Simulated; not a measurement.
## Molecular dynamics of Tl4HgBr6

Input:

```yaml
crystal:
  lattice:
    - [9.071864, 0.0, 0.0]
    - [0.0, 9.071864, 0.0]
    - [0.0, 0.0, 9.002754]
  atoms:
    - { symbol: Tl, position: [0.40559516, 0.84600444, 0.77401384] }
    - { symbol: Tl, position: [0.81870953, 0.69294154, 0.72340295] }
    - { symbol: Tl, position: [1.00343622, 0.61938338, 0.24584315] }
    - { symbol: Tl, position: [0.28897259, 0.87642354, 0.26351959] }
    - { symbol: Tl, position: [0.63124636, 0.21794704, 0.28530155] }
    - { symbol: Tl, position: [0.15370384, 0.27151877, 0.24331251] }
    - { symbol: Tl, position: [0.59889406, 0.19251625, 0.67807045] }
    - { symbol: Tl, position: [0.13148495, 0.34924356, 0.7775678] }
    - { symbol: Hg, position: [-0.00936283, -0.00028307, 0.08277039] }
    - { symbol: Hg, position: [0.53536735, 0.59656707, 0.36190337] }
    - { symbol: Br, position: [0.26143226, 0.0654238, 0.55596356] }
    - { symbol: Br, position: [0.68555922, 0.8252195, 0.41565598] }
    - { symbol: Br, position: [0.1589892, 0.65120428, 0.56961028] }
    - { symbol: Br, position: [0.8586685, 0.42366204, 0.55559881] }
    - { symbol: Br, position: [0.65628371, 0.81709893, 0.00506721] }
    - { symbol: Br, position: [0.08617164, 0.62750871, -0.05291408] }
    - { symbol: Br, position: [0.86453057, 0.27462922, 0.04097452] }
    - { symbol: Br, position: [0.3881261, 0.07591838, 0.04064336] }
    - { symbol: Br, position: [0.42863766, 0.48355414, 0.67652586] }
    - { symbol: Br, position: [0.06169635, -0.00295177, 0.82297868] }
    - { symbol: Br, position: [-0.04366711, -0.0644365, 0.35011063] }
    - { symbol: Br, position: [0.44633043, 0.41269555, 0.18161581] }
basis:
  ecutwfc: 420.0
kpoints:
  mp_grid: { grid: [1, 1, 1] }
hamiltonian:
  xc: pbe
scf:
  occupations: { method: fermi_dirac, width: 0.05 }
  lower_state_search: "off"
md:
  timestep: 4.5
  n_steps: 400
  ensemble: nvt_langevin
  temperature: 910.0
  initial_velocities: maxwell_boltzmann
  seed: 340025
  friction: 0.005
```

Run as:

```bash
$ dft run input.yaml --threads 2 --pin off --max-ram 5120MiB --backend cpu --events-out ev --progress --plain --runs-dir out
```

It goes on from the last frame of an earlier run, with new velocities.

Output, in part (step lines):

```
md step     0: t =     0.00 fs  T =   868.6 K  F+E_penalty+E_count = -152589.30433543 eV  E_kin = 2.470159 eV  (9 SCF iters)
md step     1: t =     4.50 fs  T =   838.4 K  F+E_penalty+E_count = -152589.37865769 eV  E_kin = 2.384046 eV  (7 SCF iters)
md step     2: t =     9.00 fs  T =   876.3 K  F+E_penalty+E_count = -152589.47025805 eV  E_kin = 2.492045 eV  (7 SCF iters)
md step     3: t =    13.50 fs  T =   859.5 K  F+E_penalty+E_count = -152589.58737807 eV  E_kin = 2.444155 eV  (7 SCF iters)
md step     4: t =    18.00 fs  T =   874.6 K  F+E_penalty+E_count = -152589.73101232 eV  E_kin = 2.487204 eV  (7 SCF iters)
md step     5: t =    22.50 fs  T =   931.6 K  F+E_penalty+E_count = -152589.88276285 eV  E_kin = 2.649340 eV  (6 SCF iters)
md step     6: t =    27.00 fs  T =   986.6 K  F+E_penalty+E_count = -152590.03564158 eV  E_kin = 2.805581 eV  (6 SCF iters)
md step     7: t =    31.50 fs  T =  1065.8 K  F+E_penalty+E_count = -152590.18571146 eV  E_kin = 3.030846 eV  (5 SCF iters)
[... lines left out ...]
md step   400: t =  1800.00 fs  T =   705.4 K  F+E_penalty+E_count = -152591.68747609 eV  E_kin = 2.006003 eV  (7 SCF iters)
```

The steps, from the saved trajectory:

| time (fs) | T (K) | potential energy less start (eV) |
| --- | --- | --- |
| 0 | 869 | 0.000 |
| 58.5 | 1423 | -1.435 |
| 117 | 907 | -1.327 |
| 175.5 | 1354 | -2.102 |
| 234 | 995 | -1.592 |
| 292.5 | 683 | -1.416 |
| 351 | 703 | -1.742 |
| 409.5 | 927 | -2.097 |
| 468 | 771 | -2.381 |
| 526.5 | 1025 | -2.613 |
| 585 | 885 | -2.400 |
| 643.5 | 1015 | -2.510 |
| 702 | 1077 | -2.359 |
| 760.5 | 995 | -2.371 |
| 819 | 701 | -1.924 |
| 877.5 | 940 | -1.804 |
| 936 | 897 | -1.932 |
| 994.5 | 1143 | -2.117 |
| 1053 | 995 | -1.686 |
| 1111.5 | 1019 | -1.764 |
| 1170 | 786 | -1.648 |
| 1228.5 | 997 | -2.096 |
| 1287 | 980 | -1.683 |
| 1345.5 | 877 | -2.254 |
| 1404 | 882 | -2.281 |
| 1462.5 | 1018 | -1.345 |
| 1521 | 1036 | -1.351 |
| 1579.5 | 852 | -0.953 |
| 1638 | 799 | -1.187 |
| 1696.5 | 925 | -1.963 |
| 1755 | 916 | -2.401 |

The run went to its last step. A run of 1.8 ps of so small a system gives no equilibrium averages. Limits of this set-up: coarse k mesh.

Mean squared displacements from the first frame to the last, about the centre of mass: Tl 0.90 Å², Hg 2.28 Å², Br 0.98 Å².

Last frame:

```xyz
22
Lattice="9.0719 0.0000 0.0000 0.0000 9.0719 0.0000 0.0000 0.0000 9.0028" Properties=species:S:1:pos:R:3
Tl 3.578 7.665 7.952
Tl 7.445 6.078 7.369
Tl 7.804 5.733 2.685
Tl 3.290 7.997 3.625
Tl 5.947 0.909 3.257
Tl 1.974 3.240 2.644
Tl 5.448 2.022 8.356
Tl 0.813 3.369 7.622
Hg -0.056 -0.347 0.622
Hg 5.044 3.743 4.943
Br 3.031 1.756 5.579
Br 5.957 8.153 5.574
Br 2.107 5.966 5.116
Br 7.888 3.173 5.231
Br 6.249 7.698 0.816
Br 0.948 5.682 0.597
Br 7.574 2.912 0.909
Br 2.944 1.118 0.858
Br 4.820 4.936 7.122
Br 0.102 0.364 7.196
Br -0.305 -0.095 3.035
Br 4.916 4.695 2.589
```

The run took 15 min on 2 threads of AMD EPYC 7B13 (Zen 3), on a shared host, peak memory 0.79 GiB.
